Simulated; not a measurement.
# ThGe: how the settings move a relaxation

Question: which choices in the input matter for ThGe?

Computed with an electronic-structure code (reference: DFT, PBEsol, PAW with the program's default frozen-core files, scalar-relativistic; relaxation of atoms, unless a step's input says otherwise).

## Step 1: The structure to begin with

It takes space group Fm-3m (No. 225, cubic). The conventional cell has a = 6.046 Å, b = 6.046 Å, c = 6.046 Å, α = 90.00°, β = 90.00°, γ = 90.00°. Th (site symmetry m-3m) has 6 Ge at 3.02 Å in its first shell of neighbours. Around Ge (site symmetry m-3m) lie 6 Th at 3.02 Å.

As a file:

```cif
data_structure
_symmetry_space_group_name_H-M 'Fm-3m'
_symmetry_Int_Tables_number 225
_cell_length_a 6.0460
_cell_length_b 6.0460
_cell_length_c 6.0460
_cell_angle_alpha 90.000
_cell_angle_beta 90.000
_cell_angle_gamma 90.000
_cell_volume 221.01
loop_
_atom_site_label
_atom_site_type_symbol
_atom_site_symmetry_multiplicity
_atom_site_Wyckoff_symbol
_atom_site_fract_x
_atom_site_fract_y
_atom_site_fract_z
_atom_site_occupancy
Th1 Th 4 b 0.50000 0.00000 0.00000 1
Ge1 Ge 4 a 0.00000 0.00000 0.00000 1
```

## Step 2: Reference

Contents of input.yaml:

```yaml
crystal:
  lattice:
    - [0.0, 3.023, 3.023]
    - [3.023, 0.0, 3.023]
    - [3.023, 3.023, 0.0]
  atoms:
    - { symbol: Th, position: [0.5, 0.5, 0.5] }
    - { symbol: Ge, position: [0.0, 0.0, 0.0] }
kpoints:
  mp_grid: { grid: [10, 10, 10] }
scf:
  occupations: { method: fermi_dirac, width: 0.1 }
hamiltonian:
  xc: pbesol
  pseudopotentials: { kind: paw }
relax:
  f_tol: 0.002
  max_steps: 80
output:
  forces: true
  stress: true
```

Launch:

```bash
$ dft run input.yaml --threads 1 --pin off --max-ram 3072MiB --backend cpu --events-out ev --progress --plain --runs-dir out
```

Excerpt of the output:

```text
[...]
Basis set: ecut = 420 eV, 1067 PW (Γ), exchange–correlation on 60×60×60 points (8 copies of the dense FFT grid, shifted against one another)
[...]
k-points: 47 of 1000
[...]
SCF iter   1: F=—  HF=-17311.145291 eV  |F-HF|=—  |Δ(HF+E_count)|=         —  Δρ=1.85e-3  dr2=1.59e-3  ethr=1.77e-3  ⟨swp⟩=4.0  Hψ=3258  notcnv=0
preconditioner: auto → Kerker (q_TF=auto, 2.406 Å⁻¹)  [metal: Δε(μ)=0.089 eV  Ē_g=16.735 eV  σ=0.100 eV  W_gap=0.22  n_scr=14 (ndim 8)  ℏωp=24.5 eV  f_vac=0.000  D(μ)=0.82/eV (n_scr^D=0)]
SCF iter   2: F=—  HF=-17311.144603 eV  |F-HF|=—  |Δ(HF+E_count)|=   6.88e-4  Δρ=1.04e-3  dr2=5.64e-4  ethr=6.13e-6  ⟨swp⟩=2.0  Hψ=1779  notcnv=0
[...]
SCF iter   5: F=—  HF=-17311.144532 eV  |F-HF|=—  |Δ(HF+E_count)|=   5.88e-6  Δρ=3.03e-5  dr2=3.32e-7  ethr=3.28e-8  ⟨swp⟩=2.0  Hψ=1362  notcnv=0
SCF iter   6: F=-17311.144532 eV  HF=-17311.144532 eV  |F-HF|=5.42e-9  |Δ(HF+E_count)|=   1.87e-7  Δρ=9.16e-6  dr2=5.10e-8  ethr=3.85e-10  ⟨swp⟩=4.1  Hψ=2855  notcnv=0
[...]
relax step   1: F+E_penalty+E_count = -17311.14453150 eV  Δ(F+E_penalty+E_count) = +0.000e0 eV  max|allowed force component| = 3.665e-30 eV/Å  Δτ_max = 0.0000 Å  (6 SCF iters, accepted)
SCF converged after 6 iterations
Free energy (F): -17311.144532 eV
[...]
E sigma→0 (E₀):  -17311.130927 eV
[...]
Fermi energy:    11.971736 eV
[...]
  P = ⅓ Tr σ = -1.4692 GPa (-14.692 kbar)
--- Relaxed structure (1 steps of the walk, 1 accepted, 0 SCFs on fresh bases) ---
[...]
```

Wall time 2.9 s (1 thread of Arm Neoverse V1, shared host); peak memory 0.36 GiB.

## Step 3: Changed: occupations.width 0.01, accuracy high

input.yaml, as its differences from that of step 2:

```diff
@@ -11,3 +11,3 @@
 scf:
-  occupations: { method: fermi_dirac, width: 0.1 }
+  occupations: { method: fermi_dirac, width: 0.01 }
 hamiltonian:
@@ -21 +21,2 @@
   stress: true
+accuracy: high
```

Launch:

```bash
$ dft run input.yaml --threads 1 --pin off --max-ram 3072MiB --backend cpu --events-out ev --progress --plain --runs-dir out
```

What it wrote, cut to the lines that bear on the results:

```text
Warning: output.stress: scf.convergence.dr2_threshold = 1e-7 eV (the SCF's general default) is looser than the 2e-10 eV advised for a printed stress (1e-10 eV for each atom of the cell: 2). What an SCF threshold leaves in a stress goes as its square root, and in the free energy as the [...]
Pseudopotentials: kind: paw
Pseudopotential: Th, paw, valence charge 12, recommended cutoff 420 eV (normal), Th.paw
Pseudopotential: Ge, paw, valence charge 14, recommended cutoff 420 eV (normal), Ge.paw
Functional definition: PBEsol
[...]
Crystal: 2 atoms, lattice volume = 55.252 Å³
Basis set: ecut = 420 eV, 1067 PW (Γ), exchange–correlation on 72×72×72 points (8 copies of the dense FFT grid, shifted against one another)
Bands: 17, of which v1, the nominal top of the filled ones, is band 13 counted from 1 (12 counted from 0)
Symmetry: 48 space group operations
Space group: Fm-3m (ITA 225), of the structure as read, at distance tolerance 3.8e-5 Å
k-points: 47 of 1000
[...]
SCF iter   1: F=—  HF=-17311.132482 eV  |F-HF|=—  |Δ(HF+E_count)|=         —  Δρ=1.84e-3  dr2=1.51e-3  ethr=1.77e-3  ⟨swp⟩=4.2  Hψ=3272  notcnv=0
[...]
SCF iter   6: F=-17311.131722 eV  HF=-17311.131722 eV  |F-HF|=3.96e-9  |Δ(HF+E_count)|=   3.47e-9  Δρ=2.67e-6  dr2=3.61e-9  ethr=7.66e-11  ⟨swp⟩=2.7  Hψ=3012  notcnv=0
[...]
relax step   1: F+E_penalty+E_count = -17311.13172211 eV  Δ(F+E_penalty+E_count) = +0.000e0 eV  max|allowed force component| = 5.916e-30 eV/Å  Δτ_max = 0.0000 Å  (6 SCF iters, accepted)
SCF converged after 6 iterations
Free energy (F): -17311.131722 eV
[...]
E sigma→0 (E₀):  -17311.131703 eV
Entropy (-TS):   -0.000038 eV (-0.019 meV/atom)
Fermi energy:    11.988670 eV
[...]
--- Forces (eV/Å), atoms counted from 1 ---
  atom   1  Th     0.00000000    -0.00000000     0.00000000
  atom   2  Ge    -0.00000000     0.00000000    -0.00000000
[...]
--- Stress (GPa, compression-positive) ---
       -1.501307      -0.000000       0.000000
        0.000000      -1.501307      -0.000000
        0.000000      -0.000000      -1.501307
  P = ⅓ Tr σ = -1.5013 GPa (-15.013 kbar)
--- Relaxed structure (1 steps of the walk, 1 accepted, 0 SCFs on fresh bases) ---
  F+E_penalty+E_count = -17311.13172211 eV   max|allowed force component| = 5.916e-30 eV/Å
  atoms:
    - { symbol: Th, position: [0.5, 0.5, 0.5] }
    - { symbol: Ge, position: [0.0, 0.0, 0.0] }
```

It took 3 s on 1 thread of Arm Neoverse V1, shared host; peak memory 0.38 GiB.

Changing the smearing and accuracy level hardly moves the energy: -0.4 meV/atom.

## Step 4: Side by side

| run | ending | energy change | pressure (GPa) | gap (eV) | force (eV/Å) | cycles | time |
| --- | --- | --- | --- | --- | --- | --- | --- |
| reference | converged | 0 | -1.5 | 0.00 | 0.00 | 6 | 2.9 s |
| 1: occupations.width 0.01, accuracy high | converged | -0.4 meV/atom (σ→0) | -1.5 | 0.00 | 0.00 | 6 | 3 s |

What this shows: Changing the smearing and accuracy level leaves the energy as it was (-0.4 meV/atom). Symmetry fixes the atoms and the cell is held, so no setting can move this relaxation. 
